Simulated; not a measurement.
Debugging a test of the smearing width of Sr₃Ca, space group I4/mmm (unnamed code's Python interface).

Script `smear.py`:
```python
'''How the energy of Sr3Ca depends on the smearing.'''

import dft as az
import matplotlib.pyplot as plt

CUTOFF_EV = 510
KGRID = (0, 4, 4)


def main() -> None:
    structure = (
        az.Lattice.from_parameters(5.985437, 5.985437, 11.913412, alpha=90, beta=90, gamma=90)
        .space_group(139, hermann_mauguin='I4/mmm')
        .atom('Sr', (0.0, 0.5, 0.25))
        .atom('Sr', (0.5, 0.5, 0.0))
        .atom('Ca', (0.0, 0.0, 0.0))
        .primitive()
    )

    calculation = (
        structure.calculation()
        .functional(az.Functional.PBESOL)
        .pseudopotentials('paw')
        .basis(CUTOFF_EV)
        .kpoints(*KGRID)
        .stress()
    )

    rows = []
    for value in [0.25, 0.15, 0.1, 0.05, 0.025]:
        summary = calculation.occupations('methfessel_paxton', width=value).run(threads=1).report
        rows.append((value, summary['free_energy_ev'] / len(summary['lattice']['sites']), summary['n_iterations'], sum(summary['stress_gpa'][i][i] for i in range(3)) / 3, summary['n_kpoints']))

    print('  width (eV)   F/atom (eV)    iterations       P (GPa)      k-points')
    for row in rows:
        print(f'{str(row[0]):>12s}  {row[1]:12.5f}  {row[2]:12d}  {row[3]:12.3f}  {row[4]:12d}')

    # differences from the last row
    for row in rows[:-1]:
        shift = 1000 * (row[1] - rows[-1][1])
        print(f'{row[0]}: {shift:+.2f} meV/atom' + ('  (within 2 meV)' if abs(shift) < 2 else ''))
    plt.figure(figsize=(4.5, 3))
    plt.plot([str(row[0]) for row in rows], [1000 * (row[1] - rows[-1][1]) for row in rows], 'o-')
    plt.xlabel('width (eV)')
    plt.ylabel('F - F(last) (meV/atom)')
    plt.tight_layout()
    plt.savefig('smear.png', dpi=100)


if __name__ == '__main__':
    main()
```

```console
$ python smear.py
Traceback (most recent call last):
  File "smear.py", line 51, in <module>
    main()
    ~~~~^^
  File "smear.py", line 31, in main
    summary = calculation.occupations('methfessel_paxton', width=value).run(threads=1).report
              ~~~~~~~~~~~~~~~~~~~~~~~~~~~~~~~~~~~~~~~~~~~~~~~~~~~~~~~~~~~~~^^^^^^^^^^^
  ...
dft.RefusalError: invalid value for `kpoints.mp_grid.grid`: each dimension must be in 1..=255
$ echo $?
1
```
(Library frames cut from the traceback.)

What is wrong, and how is it mended?

The fault: a mesh division is zero. The correction:

```diff
--- before
+++ after
@@ -6,3 +6,3 @@
 CUTOFF_EV = 510
-KGRID = (0, 4, 4)
+MESH = (6, 6, 6)
 
@@ -24,3 +24,3 @@
         .basis(CUTOFF_EV)
-        .kpoints(*KGRID)
+        .kpoints(mesh=MESH)
         .stress()
```

After the fix:

Running `python smear.py` prints:
```text
  width (eV)   F/atom (eV)    iterations       P (GPa)      k-points
        0.25   -3067.56675             6        -0.996            30
        0.15   -3067.56520             6        -1.021            30
         0.1   -3067.56448             6        -1.026            30
        0.05   -3067.56402             6        -1.024            30
       0.025   -3067.56396             6        -1.032            30
0.25: -2.79 meV/atom
0.15: -1.25 meV/atom  (within 2 meV)
0.1: -0.52 meV/atom  (within 2 meV)
0.05: -0.06 meV/atom  (within 2 meV)
```

Caveats:
- The narrowest width needs the finest mesh, so the last row is no converged reference.
- Pressure is positive in compression.
- The structure comes from a database of computed cells and needn't be a stable or known phase.
- Finished in 43 s on 1 thread of Arm Neoverse V1 (shared host), peak memory 0.63 GiB.
